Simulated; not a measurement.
# ZrTaS3: a trial structure relaxed, part 3 of 4

Where does this trial cell of ZrTaS3 go when cell and atoms are let free?

DFT PBE, scalar-relativistic, plane waves, PAW.

### 6 Full relaxation

The end of the coarse run is made exact in the group found at a tolerance of 0.06 Å and reduced to its primitive cell.

Input file input.yaml:

```yaml
crystal:
  lattice:
    - [4.7129977937, 0.0, 0.0]
    - [0.0, 4.7129977937, 0.0]
    - [0.0, 0.0, 4.7129977937]
  atoms:
    - { symbol: Zr, position: [0.5, 0.5, 0.5], spin: 1.36 }
    - { symbol: Ta, position: [0.0, 0.0, 0.0], spin: 0.19 }
    - { symbol: S, position: [0.5, 0.0, 0.0] }
    - { symbol: S, position: [0.0, 0.5, 0.0] }
    - { symbol: S, position: [0.0, 0.0, 0.5] }
basis:
  ecutwfc: 420
kpoints:
  mp_grid: { grid: [8, 8, 8] }
hamiltonian:
  xc: pbe
scf:
  occupations: { method: gaussian, width: 0.1 }
output:
  forces: true
  stress: true
  eigenvalues: true
  populations: true
magnetization:
  spin_polarized: true
relax:
  adjacent_minimum: "off"
  f_tol: 0.01
  max_steps: 80
  cell: { stress_tol: 0.05 }
```

The run is started by

```bash
dft run input.yaml --threads 1 --pin off --max-ram 2560MiB --backend cpu --events-out ev --progress --plain --runs-dir out
```

The program printed:

```text
Warning: RAYON_NUM_THREADS=1 ignored (pool sized by the plan → 1); use --threads N
Engine: dft, x86_64-unknown-linux-gnu
Pseudopotentials: kind: paw
Pseudopotential: Zr, paw, valence charge 12, recommended cutoff 420 eV (normal), Zr.paw
Pseudopotential: Ta, paw, valence charge 13, recommended cutoff 420 eV (normal), Ta.paw
Pseudopotential: S, paw, valence charge 6, recommended cutoff 420 eV (normal), S.paw
Functional definition: PBE
  parameter kappa = 0.804
  parameter beta = 0.06672455060314922
  exchange = pbe_x(kappa = kappa, mu = beta*pi^2/3)
  correlation = pbe_c(beta = beta)
Crystal: 5 atoms, lattice volume = 104.687 Å³
Basis set: ecut = 420 eV, 2103 PW (Γ), exchange–correlation on 64×64×64 points (8 copies of the dense FFT grid, shifted against one another)
Bands: 28, of which v1, the nominal top of the filled ones, is band 22 counted from 1 (21 counted from 0)
Symmetry: 48 space group operations
Space group: Pm-3m (ITA 221), of the structure as read, at distance tolerance 4.7e-5 Å
Magnetic group: BNS 221.92 (UNI 1594), of the structure as read, at distance tolerance 4.7e-5 Å
k-points: 35 of 512
Non-local potential: Zr, projectors of the file, l = 0: 3, l = 1: 2, l = 2: 2, l = 3: 2
Non-local potential: Ta, projectors of the file, l = 0: 3, l = 1: 2, l = 2: 2, l = 3: 1
Non-local potential: S, projectors of the file, l = 0: 2, l = 1: 2, l = 2: 2
PAW form: soft (Blöchl's): semilocal exchange-correlation on the pseudo side does not see the compensation charge
PAW one-centre angular grid: Zr, 590 points (default); XC on 64 Gauss nodes
PAW one-centre angular grid: Ta, 590 points (default); XC on 64 Gauss nodes
PAW one-centre angular grid: S, 110 points (default); XC on 64 Gauss nodes
Initial density: superposition of atomic densities (chi_scale 0.1, normalization cell, long waves kept (reshape's long-wave potential 0.00 eV rms))
Starting moments: Σ|m| = 1.55 μB on 2 of 5 sites
Initial wavefunctions: pseudopotential atomic-orbital guess
Functional: x = pbe(κ = 0.804, μ = 0.2195149727645171), c = pbe(β = 0.06672455060314922)
iter 1 solved again at ethr=1.97e-3 eV; its pass at ethr=3.10e-3 eV (dr2=8.46e-1 eV) is discarded
SCF iter   1: F=—  HF=-16823.807925 eV  |F-HF|=—  |Δ(HF+E_count)|=         —  Δρ=1.72e-2 (↑1.72e-2 ↓1.52e-2)  dr2=8.47e-1  dr2_m=1.14e-2  M=1.532 μB ∫|m|=1.635 μB  β_m=0.30  ethr=1.97e-3  ⟨swp⟩=1.0  Hψ=11057  notcnv=0
Mixer restart at iter 1: flushing history
preconditioner: auto → Kerker (q_TF=auto, 2.352 Å⁻¹)  [metal: Δε(μ)=0.012 eV  Ē_g=7.195 eV  σ=0.100 eV  W_gap=0.07  n_scr=26 (ndim 8)  ℏωp=18.9 eV  f_vac=0.000  D(μ)=5.05/eV (n_scr^D=32)]
spin=Collinear: Kerker preconditioning applied to the charge; magnetization (m = ρ↑ − ρ↓) channel mixes plain (no charge-response kernel on spin).
SCF iter   2: F=—  HF=-16823.818184 eV  |F-HF|=—  |Δ(HF+E_count)|=   1.03e-2  Δρ=1.28e-2 (↑1.28e-2 ↓1.13e-2)  dr2=4.94e-1  dr2_m=8.19e-3  M=1.545 μB ∫|m|=1.663 μB  β_m=0.65  ethr=1.97e-3  ⟨swp⟩=2.0  Hψ=2277  notcnv=0
SCF iter   3: F=—  HF=-16823.801250 eV  |F-HF|=—  |Δ(HF+E_count)|=   1.69e-2  Δρ=2.50e-3 (↑2.50e-3 ↓2.03e-3)  dr2=4.88e-2  dr2_m=1.05e-3  M=1.579 μB ∫|m|=1.752 μB  β_m=0.82  ethr=1.15e-3  ⟨swp⟩=2.1  Hψ=3525  notcnv=0
SCF iter   4: F=—  HF=-16823.802504 eV  |F-HF|=—  |Δ(HF+E_count)|=         —  Δρ=2.44e-3 (↑2.44e-3 ↓9.60e-4)  dr2=1.29e-2  dr2_m=1.98e-3  M=1.677 μB ∫|m|=1.871 μB  β_m=0.82  ethr=1.13e-4  ⟨swp⟩=2.9  Hψ=3669  notcnv=0  defer=10
Mixer restart at iter 4: flushing history
SCF iter   5: F=—  HF=-16823.810451 eV  |F-HF|=—  |Δ(HF+E_count)|=   7.95e-3  Δρ=1.24e-3 (↑1.24e-3 ↓4.72e-4)  dr2=5.44e-3  dr2_m=4.22e-4  M=1.712 μB ∫|m|=1.916 μB  β_m=0.91  ethr=3.01e-5  ⟨swp⟩=2.1  Hψ=2951  notcnv=0  defer=27
SCF iter   6: F=—  HF=-16823.808371 eV  |F-HF|=—  |Δ(HF+E_count)|=   2.08e-3  Δρ=1.16e-3 (↑1.16e-3 ↓3.40e-4)  dr2=4.38e-3  dr2_m=3.53e-4  M=1.712 μB ∫|m|=1.924 μB  β_m=0.88  ethr=1.26e-5  ⟨swp⟩=2.1  Hψ=3148  notcnv=0  defer=54
SCF iter   7: F=—  HF=-16823.809957 eV  |F-HF|=—  |Δ(HF+E_count)|=   1.59e-3  Δρ=5.89e-4 (↑5.89e-4 ↓1.67e-4)  dr2=1.36e-3  dr2_m=8.34e-5  M=1.708 μB ∫|m|=1.920 μB  β_m=0.94  ethr=1.02e-5  ⟨swp⟩=1.7  Hψ=2125  notcnv=0  defer=47
SCF iter   8: F=—  HF=-16823.810136 eV  |F-HF|=—  |Δ(HF+E_count)|=   1.79e-4  Δρ=1.02e-4 (↑1.02e-4 ↓3.40e-5)  dr2=3.28e-5  dr2_m=3.10e-6  M=1.711 μB ∫|m|=1.923 μB  β_m=0.97  ethr=3.17e-6  ⟨swp⟩=1.9  Hψ=2274  notcnv=0  defer=43
SCF iter   9: F=—  HF=-16823.809922 eV  |F-HF|=—  |Δ(HF+E_count)|=   2.14e-4  Δρ=1.70e-5 (↑1.70e-5 ↓8.49e-6)  dr2=6.38e-7  dr2_m=8.62e-8  M=1.711 μB ∫|m|=1.923 μB  β_m=0.98  ethr=7.62e-8  ⟨swp⟩=2.0  Hψ=2947  notcnv=0  defer=43
SCF iter  10: F=—  HF=-16823.809922 eV  |F-HF|=—  |Δ(HF+E_count)|=   3.89e-7  Δρ=5.10e-6 (↑5.10e-6 ↓2.44e-6)  dr2=4.93e-8  dr2_m=9.86e-9  M=1.711 μB ∫|m|=1.923 μB  β_m=0.99  ethr=1.48e-9  ⟨swp⟩=2.1  Hψ=2907  notcnv=0  defer=43
SCF iter  11: F=—  HF=-16823.809922 eV  |F-HF|=—  |Δ(HF+E_count)|=   3.21e-8  Δρ=5.90e-7 (↑5.90e-7 ↓5.61e-7)  dr2=1.74e-9  dr2_m=7.98e-11  M=1.711 μB ∫|m|=1.923 μB  β_m=1.00  ethr=1.15e-10  ⟨swp⟩=2.1  Hψ=3104  notcnv=0  defer=43
SCF iter  12: F=-16823.809922 eV  HF=-16823.809922 eV  |F-HF|=2.47e-10  |Δ(HF+E_count)|=  6.48e-10  Δρ=2.64e-7 (↑2.64e-7 ↓1.97e-7)  dr2=3.78e-10  dr2_m=1.95e-11  M=1.711 μB ∫|m|=1.923 μB  ethr=4.06e-12  ⟨swp⟩=4.3  Hψ=6316  notcnv=0
SCF 1 converged in 12 iterations: F = -16823.809922 eV  dr2 = 3.78e-10
relax step   1: F+E_penalty+E_count = -16823.80992247 eV  Δ(F+E_penalty+E_count) = +0.000e0 eV  max|allowed force component| = 4.840e-29 eV/Å  Δτ_max = 0.0000 Å  P = +1.317 GPa  Ω = 104.687 Å³  (12 SCF iters, dr2 threshold 1.00e-7 eV, accepted)
Crystal: 5 atoms, lattice volume = 106.259 Å³
Initial density: handed on by an earlier stage of this run
Starting moments: Σ|m| = 1.55 μB on 2 of 5 sites; this step starts from the density that it was given
Initial wavefunctions: those handed on with the density
iter 1 solved again at ethr=1.28e-6 eV; its pass at ethr=3.10e-3 eV (dr2=5.50e-4 eV) is discarded
SCF iter   1: F=—  HF=-16823.812459 eV  |F-HF|=—  |Δ(HF+E_count)|=         —  Δρ=6.06e-4 (↑5.90e-4 ↓6.06e-4)  dr2=5.11e-4  dr2_m=1.95e-4  M=1.739 μB ∫|m|=1.956 μB  β_m=0.65  ethr=1.28e-6  ⟨swp⟩=2.8  Hψ=10836  notcnv=0
preconditioner: auto → Kerker (q_TF=auto, 2.113 Å⁻¹)  [metal: Δε(μ)=0.024 eV  Ē_g=7.131 eV  σ=0.100 eV  W_gap=0.13  n_scr=18 (ndim 8)  ℏωp=18.7 eV  f_vac=0.000  D(μ)=5.12/eV (n_scr^D=32)]
spin=Collinear: Kerker preconditioning applied to the charge; magnetization (m = ρ↑ − ρ↓) channel mixes plain (no charge-response kernel on spin).
SCF iter   2: F=—  HF=-16823.814038 eV  |F-HF|=—  |Δ(HF+E_count)|=   1.58e-3  Δρ=3.39e-4 (↑3.03e-4 ↓3.39e-4)  dr2=3.44e-4  dr2_m=5.73e-5  M=1.749 μB ∫|m|=1.964 μB  β_m=0.65  ethr=1.19e-6  ⟨swp⟩=2.4  Hψ=2959  notcnv=0
SCF iter   3: F=—  HF=-16823.814915 eV  |F-HF|=—  |Δ(HF+E_count)|=   8.77e-4  Δρ=2.32e-4 (↑2.32e-4 ↓2.20e-4)  dr2=3.43e-4  dr2_m=2.45e-5  M=1.756 μB ∫|m|=1.972 μB  β_m=0.82  ethr=8.00e-7  ⟨swp⟩=2.2  Hψ=2832  notcnv=0
SCF iter   4: F=—  HF=-16823.815256 eV  |F-HF|=—  |Δ(HF+E_count)|=   3.41e-4  Δρ=1.42e-4 (↑1.42e-4 ↓9.14e-5)  dr2=1.45e-4  dr2_m=6.49e-6  M=1.768 μB ∫|m|=1.984 μB  β_m=0.91  ethr=7.98e-7  ⟨swp⟩=2.1  Hψ=2978  notcnv=0
SCF iter   5: F=—  HF=-16823.815182 eV  |F-HF|=—  |Δ(HF+E_count)|=   7.43e-5  Δρ=7.33e-5 (↑7.33e-5 ↓2.25e-5)  dr2=1.31e-5  dr2_m=1.58e-6  M=1.771 μB ∫|m|=1.988 μB  β_m=0.91  ethr=3.36e-7  ⟨swp⟩=2.0  Hψ=3007  notcnv=0
SCF iter   6: F=—  HF=-16823.815215 eV  |F-HF|=—  |Δ(HF+E_count)|=   3.35e-5  Δρ=4.92e-5 (↑4.92e-5 ↓1.20e-5)  dr2=9.03e-6  dr2_m=5.80e-7  M=1.769 μB ∫|m|=1.986 μB  β_m=0.96  ethr=3.04e-8  ⟨swp⟩=2.0  Hψ=2931  notcnv=0
SCF iter   7: F=—  HF=-16823.815225 eV  |F-HF|=—  |Δ(HF+E_count)|=   1.04e-5  Δρ=1.67e-5 (↑1.67e-5 ↓8.06e-6)  dr2=1.56e-6  dr2_m=4.63e-8  M=1.768 μB ∫|m|=1.985 μB  β_m=0.98  ethr=2.10e-8  ⟨swp⟩=2.1  Hψ=3087  notcnv=0
SCF iter   8: F=—  HF=-16823.815227 eV  |F-HF|=—  |Δ(HF+E_count)|=   1.52e-6  Δρ=2.54e-6 (↑2.54e-6 ↓1.05e-6)  dr2=2.28e-8  dr2_m=1.19e-9  M=1.768 μB ∫|m|=1.984 μB  β_m=0.99  ethr=3.63e-9  ⟨swp⟩=2.4  Hψ=3442  notcnv=0
SCF iter   9: F=-16823.815227 eV  HF=-16823.815227 eV  |F-HF|=7.63e-8  |Δ(HF+E_count)|=   3.46e-8  Δρ=3.70e-6 (↑3.70e-6 ↓1.59e-6)  dr2=8.55e-8  dr2_m=2.66e-9  M=1.768 μB ∫|m|=1.985 μB  ethr=5.31e-11  ⟨swp⟩=1.8  Hψ=5550  notcnv=0
SCF 2 converged in 9 iterations: F = -16823.815227 eV  dr2 = 8.55e-8
relax step   2: F+E_penalty+E_count = -16823.81522686 eV  Δ(F+E_penalty+E_count) = -5.304e-3 eV  max|allowed force component| = 5.391e-30 eV/Å  Δτ_max = 0.0000 Å  P = -0.173 GPa  Ω = 106.259 Å³  energy of the carried Pulay correction = -2.143e-4 eV  (9 SCF iters, dr2 threshold 5.00e-7 eV, accepted)
Crystal: 5 atoms, lattice volume = 106.075 Å³
iter 1 solved again at ethr=1.68e-8 eV; its pass at ethr=3.10e-3 eV (dr2=7.21e-6 eV) is discarded
SCF iter   1: F=—  HF=-16823.815319 eV  |F-HF|=—  |Δ(HF+E_count)|=         —  Δρ=7.15e-5 (↑7.15e-5 ↓7.12e-5)  dr2=6.70e-6  dr2_m=2.91e-6  M=1.764 μB ∫|m|=1.980 μB  β_m=0.65  ethr=1.68e-8  ⟨swp⟩=2.5  Hψ=10184  notcnv=0
preconditioner: auto → Kerker (q_TF=auto, 2.114 Å⁻¹)  [metal: Δε(μ)=0.009 eV  Ē_g=7.167 eV  σ=0.100 eV  W_gap=0.05  n_scr=18 (ndim 8)  ℏωp=18.7 eV  f_vac=0.000  D(μ)=5.11/eV (n_scr^D=32)]
spin=Collinear: Kerker preconditioning applied to the charge; magnetization (m = ρ↑ − ρ↓) channel mixes plain (no charge-response kernel on spin).
SCF iter   2: F=—  HF=-16823.815339 eV  |F-HF|=—  |Δ(HF+E_count)|=   2.04e-5  Δρ=3.83e-5 (↑3.36e-5 ↓3.83e-5)  dr2=4.41e-6  dr2_m=7.00e-7  M=1.763 μB ∫|m|=1.979 μB  β_m=0.65  ethr=1.56e-8  ⟨swp⟩=2.5  Hψ=2937  notcnv=0
SCF iter   3: F=—  HF=-16823.815350 eV  |F-HF|=—  |Δ(HF+E_count)|=   1.11e-5  Δρ=2.52e-5 (↑2.52e-5 ↓2.46e-5)  dr2=4.27e-6  dr2_m=2.85e-7  M=1.762 μB ∫|m|=1.979 μB  β_m=0.82  ethr=1.02e-8  ⟨swp⟩=2.2  Hψ=2860  notcnv=0
SCF iter   4: F=—  HF=-16823.815354 eV  |F-HF|=—  |Δ(HF+E_count)|=   4.11e-6  Δρ=1.66e-5 (↑1.66e-5 ↓1.20e-5)  dr2=2.11e-6  dr2_m=8.96e-8  M=1.761 μB ∫|m|=1.977 μB  β_m=0.91  ethr=9.93e-9  ⟨swp⟩=2.0  Hψ=2917  notcnv=0
SCF iter   5: F=—  HF=-16823.815354 eV  |F-HF|=—  |Δ(HF+E_count)|=   8.17e-7  Δρ=6.89e-6 (↑6.89e-6 ↓2.14e-6)  dr2=1.12e-7  dr2_m=1.33e-8  M=1.761 μB ∫|m|=1.977 μB  β_m=0.96  ethr=4.90e-9  ⟨swp⟩=2.0  Hψ=2963  notcnv=0
SCF iter   6: F=—  HF=-16823.815354 eV  |F-HF|=—  |Δ(HF+E_count)|=   3.13e-7  Δρ=4.55e-6 (↑4.55e-6 ↓1.12e-6)  dr2=7.94e-8  dr2_m=4.68e-9  M=1.761 μB ∫|m|=1.977 μB  β_m=0.98  ethr=2.60e-10  ⟨swp⟩=2.0  Hψ=2932  notcnv=0
SCF iter   7: F=—  HF=-16823.815354 eV  |F-HF|=—  |Δ(HF+E_count)|=   8.43e-8  Δρ=1.15e-6 (↑1.15e-6 ↓7.07e-7)  dr2=8.35e-9  dr2_m=1.24e-10  M=1.761 μB ∫|m|=1.977 μB  β_m=0.99  ethr=1.85e-10  ⟨swp⟩=2.0  Hψ=3256  notcnv=0
SCF iter   8: F=-16823.815354 eV  HF=-16823.815354 eV  |F-HF|=1.18e-9  |Δ(HF+E_count)|=   9.25e-9  Δρ=5.35e-7 (↑5.35e-7 ↓1.69e-7)  dr2=1.37e-9  dr2_m=5.35e-11  M=1.761 μB ∫|m|=1.977 μB  ethr=1.94e-11  ⟨swp⟩=1.9  Hψ=6114  notcnv=0
SCF 3 converged in 8 iterations: F = -16823.815354 eV  dr2 = 1.37e-9
relax step   3: F+E_penalty+E_count = -16823.81535407 eV  Δ(F+E_penalty+E_count) = -1.272e-4 eV  max|allowed force component| = 1.428e-29 eV/Å  Δτ_max = 0.0000 Å  P = -0.004 GPa  Ω = 106.075 Å³  energy of the carried Pulay correction = -1.893e-4 eV  (8 SCF iters, dr2 threshold 7.44e-8 eV, accepted)
Initial wavefunctions: pseudopotential atomic-orbital guess (no wavefunctions were taken with the density)
iter 1 solved again at ethr=1.12e-8 eV; its pass at ethr=3.10e-3 eV (dr2=4.80e-6 eV) is discarded
SCF iter   1: F=—  HF=-16823.815457 eV  |F-HF|=—  |Δ(HF+E_count)|=         —  Δρ=4.61e-5 (↑4.56e-5 ↓4.61e-5)  dr2=2.05e-7  dr2_m=5.68e-9  M=1.761 μB ∫|m|=1.977 μB  β_m=0.65  ethr=1.12e-8  ⟨swp⟩=3.9  Hψ=15272  notcnv=0
preconditioner: auto → Kerker (q_TF=auto, 2.114 Å⁻¹)  [metal: Δε(μ)=0.011 eV  Ē_g=7.164 eV  σ=0.100 eV  W_gap=0.06  n_scr=18 (ndim 8)  ℏωp=18.7 eV  f_vac=0.000  D(μ)=5.11/eV (n_scr^D=32)]
spin=Collinear: Kerker preconditioning applied to the charge; magnetization (m = ρ↑ − ρ↓) channel mixes plain (no charge-response kernel on spin).
SCF iter   2: F=—  HF=-16823.815543 eV  |F-HF|=—  |Δ(HF+E_count)|=   8.59e-5  Δρ=1.65e-5 (↑1.63e-5 ↓1.65e-5)  dr2=2.62e-8  dr2_m=8.02e-10  M=1.761 μB ∫|m|=1.977 μB  β_m=0.65  ethr=4.77e-10  ⟨swp⟩=2.2  Hψ=2697  notcnv=0
SCF iter   3: F=—  HF=-16823.815555 eV  |F-HF|=—  |Δ(HF+E_count)|=   1.25e-5  Δρ=2.26e-7 (↑2.19e-7 ↓2.26e-7)  dr2=1.11e-10  dr2_m=6.54e-12  M=1.761 μB ∫|m|=1.977 μB  β_m=0.71  ethr=6.08e-11  ⟨swp⟩=2.1  Hψ=2938  notcnv=0
SCF iter   4: F=—  HF=-16823.815556 eV  |F-HF|=—  |Δ(HF+E_count)|=   6.18e-7  Δρ=1.07e-7 (↑1.07e-7 ↓8.27e-8)  dr2=3.48e-11  dr2_m=4.10e-12  M=1.761 μB ∫|m|=1.977 μB  β_m=0.85  ethr=1.00e-12  ⟨swp⟩=2.2  Hψ=3441  notcnv=0
SCF iter   5: F=-16823.815556 eV  HF=-16823.815556 eV  |F-HF|=3.27e-11  |Δ(HF+E_count)|=  7.28e-11  Δρ=7.40e-8 (↑7.40e-8 ↓3.85e-8)  dr2=4.40e-11  dr2_m=5.48e-13  M=1.761 μB ∫|m|=1.977 μB  ethr=1.00e-12  ⟨swp⟩=2.7  Hψ=6208  notcnv=0
SCF 4 converged in 5 iterations: F = -16823.815556 eV  dr2 = 4.40e-11
relax step   4: F+E_penalty+E_count = -16823.81555578 eV  Δ(F+E_penalty+E_count) = -2.017e-4 eV  max|allowed force component| = 2.637e-29 eV/Å  Δτ_max = 0.0000 Å  P = -0.003 GPa  Ω = 106.075 Å³  stress off target by 2.59e-3 GPa  SCF on the basis re-selected at this cell (its energy is not comparable with the rows above)  (5 SCF iters)
basis re-selected at this cell: Δ(F+E_penalty+E_count) = -2.017e-4 eV, ΔP = +0.002 GPa vs the last step (what re-selecting the basis moved, of the pressure what is left beyond the Pulay correction that the steps carried, after the strain that the cell walked since its last selection, with what the two solves' SCF thresholds leave and, on support functions, any second-order correction that the steps lacked; it is no measure of the basis error at this ecutwfc). This SCF's stress stands 2.59e-3 GPa from its target on what of the cell is left free (relax.cell.stress_tol is 5.00e-2 GPa) and its largest allowed force component is 2.64e-29 eV/Å (relax.f_tol is 1.00e-2 eV/Å): within both
SCF converged after 5 iterations
Magnetization: 1.7610 μB (22.3805 up, 20.6195 down)
Absolute magnetization: 1.9772 μB (∫|ρ↑−ρ↓|, with the PAW one-centre terms)
Spin contamination: 0.0655 ħ² per cell (⟨S²⟩ above its minimum at these occupations)
Per-site moments (μB) at R_I (Å): [(1.2918749694243399, 1.3807441901199646), (0.07592818414647422, 0.9763335799177546), (-0.028594514347445456, 0.9763335799177546), (-0.028594514347445473, 0.9763335799177546), (-0.028594514347445508, 0.9763335799177546)]
Free energy (F): -16823.815556 eV
Harris-Foulkes:  -16823.815556 eV  (|F-HF|=3.27e-11)
Internal energy: -16823.789999 eV  (E = F + TS)
E sigma→0 (E₀):  -16823.802778 eV
Entropy (-TS):   -0.025556 eV (-5.111 meV/atom)
Fermi energy:    10.755764 eV
--- Per-component energies (eV) ---
  E_band       = -327.320460
  E_kinetic    = 1018.850054
  E_local      = -2061.309375  (includes V_loc(G=0)·N_el)
  E_nonlocal   = 182.293801
  E_hartree    = 698.927088
  E_xc         = -670.199427
  E_vxc        = -655.672289  (∫ρ·V_xc dr)
  E_paw        = -13152.605281  (= ΣΔE_a)
  E_vpaw       = -209.336987  (= ΣTr[D̂ρ^β])
  E_aug_tail   = 0.000177  (compensation charges beyond the density's cutoff)
  E_ewald      = -2839.747037
  E_smearing   = -0.025556  (= −TS)
  E_closure    = 0.000000  (closes the sum)
  Σ components = -16823.815556   (vs F -16823.815556, Δ=0.00e0)
--- Forces (eV/Å), atoms counted from 1 ---
  atom   1  Zr     0.00000000    -0.00000000     0.00000000
  atom   2  Ta    -0.00000000    -0.00000000    -0.00000000
  atom   3  S      0.00000000    -0.00000000    -0.00000000
  atom   4  S      0.00000000    -0.00000000     0.00000000
  atom   5  S      0.00000000    -0.00000000    -0.00000000
  max |Σ_I F_I| component: 3.64e-29 eV/Å
--- Stress (GPa, compression-positive) ---
       -0.002592      -0.000000       0.000000
       -0.000000      -0.002592       0.000000
        0.000000       0.000000      -0.002592
  P = ⅓ Tr σ = -0.0026 GPa (-0.026 kbar)
--- Band table (eV; the first three rows and the last of 70) ---
  k-point 0 ↑: bands = ["-58.3523", "-40.2590", "-24.9680", "-24.9680", "-24.9680", "-18.2797", "-18.2797", "-18.2797", "-4.3917", "-2.7543", "-2.7543", "5.4317", "5.4317", "5.4317", "7.9910", "7.9910", "7.9910", "8.8630", "8.8630", "8.8630", "8.8900", "8.8900", "8.8900", "9.6046", "9.6046", "10.2527", "11.0601", "11.0601"]
  k-point 1 ↑: bands = ["-58.3523", "-40.2590", "-24.9698", "-24.9679", "-24.9679", "-18.2808", "-18.2796", "-18.2796", "-4.3210", "-2.7474", "-2.7393", "5.2124", "5.4492", "5.4492", "7.5066", "7.5066", "7.6903", "8.1847", "8.6561", "8.6561", "8.9370", "9.6575", "9.6575", "9.7272", "9.9783", "10.6127", "10.9858", "11.2362"]
  k-point 2 ↑: bands = ["-58.3523", "-40.2590", "-24.9741", "-24.9678", "-24.9678", "-18.2835", "-18.2794", "-18.2794", "-4.1400", "-2.7305", "-2.7051", "4.7360", "5.5105", "5.5105", "6.8525", "6.8525", "7.1043", "7.2078", "8.5271", "8.5271", "9.0656", "10.0161", "10.6506", "10.6748", "10.6748", "10.7922", "11.4325", "11.6727"]
  k-point 34 ↓: bands = ["-58.3029", "-39.5007", "-24.9106", "-24.9106", "-24.9106", "-17.3859", "-17.3859", "-17.3859", "-2.5488", "-2.5488", "-2.5488", "2.7922", "4.4788", "4.4788", "4.4788", "4.7388", "4.7388", "9.4621", "9.4621", "9.4621", "11.1118", "11.4880", "11.4880", "11.4880", "12.1987", "12.1987", "13.0313", "13.0313"]
--- Relaxed structure (3 steps of the walk, 3 accepted, 1 SCFs on fresh bases) ---
  F+E_penalty+E_count = -16823.81555578 eV   max|allowed force component| = 2.637e-29 eV/Å   (the final SCF, on the basis selected at the relaxed cell)
  cell:  # Å, volume = 106.0749 Å³
    - [4.733738569298205, 1.2197556314452493e-33, -3.209883240645393e-35]
    - [1.2197556314452493e-33, 4.733738569298205, 0.0]
    - [-3.209883240645393e-35, 0.0, 4.733738569298205]
  atoms:
    - { symbol: Zr, position: [0.49999999999999994, 0.49999999999999994, 0.49999999999999994] }
    - { symbol: Ta, position: [-8.257978466456811e-36, -5.53369691050656e-37, 4.788776172553129e-37] }
    - { symbol: S, position: [0.49999999999999994, -5.53369691048335e-37, -1.0641724827913839e-37] }
    - { symbol: S, position: [-4.8526265215268635e-36, 0.49999999999999994, -2.6604312069773158e-37] }
    - { symbol: S, position: [-4.42695752841001e-36, -5.5336969104794595e-37, 0.49999999999999994] }
--- Löwdin populations: 5 sites ---
  site symbol       q [e]    m [muB]
     0     Zr     11.1669     1.7311
     1     Ta     12.5953     0.1470
     2      S      6.3279    -0.0510
     3      S      6.3279    -0.0510
     4      S      6.3279    -0.0510
  spilling = 0.005906 (of n_electrons = 43.000000)
```

Wall time 32 s (1 thread of Intel Xeon Platinum 8488C (Sapphire Rapids), shared host); peak memory 0.54 GiB.

Step by step:

```
step  energy from step 1 (eV/cell)  largest force component (eV/Å)  pressure (GPa)  volume (Å³)
   1                        0.0000                          0.0000            1.32       104.69
   2                       -0.0053                          0.0000           -0.17       106.26
   3                       -0.0054                          0.0000            0.00       106.07
   4                       -0.0056                          0.0000            0.00       106.07
```

Step 1 is the start. Step 4 repeats the geometry before it on a plane-wave basis chosen anew for that cell, so its energy need not be comparable with the rows above.

|  | before | after | change |
| --- | --- | --- | --- |
| a (Å) | 4.713 | 4.734 | +0.4 % |
| b (Å) | 4.713 | 4.734 | +0.4 % |
| c (Å) | 4.713 | 4.734 | +0.4 % |
| volume (Å³/atom) | 20.94 | 21.21 | +1.3 % |
| shortest distance (Å) | 2.356 | 2.367 | +0.4 % |
| space group (0.01 Å) | Pm-3m | Pm-3m | same |

Forces and stress were held to the start's 48 operations: a distortion of lower symmetry was not tested.

By site:

```
atom  moment in the atom's sphere (μB)  Löwdin electrons
 Zr1                              1.29             11.17
 Ta2                              0.08             12.60
  S3                             -0.03              6.33
  S4                             -0.03              6.33
  S5                             -0.03              6.33
```

The Löwdin counts miss 0.25 of the 43 electrons, which the atomic orbitals do not span, so they are no charges.

(Part 3 of 4 ends here.)
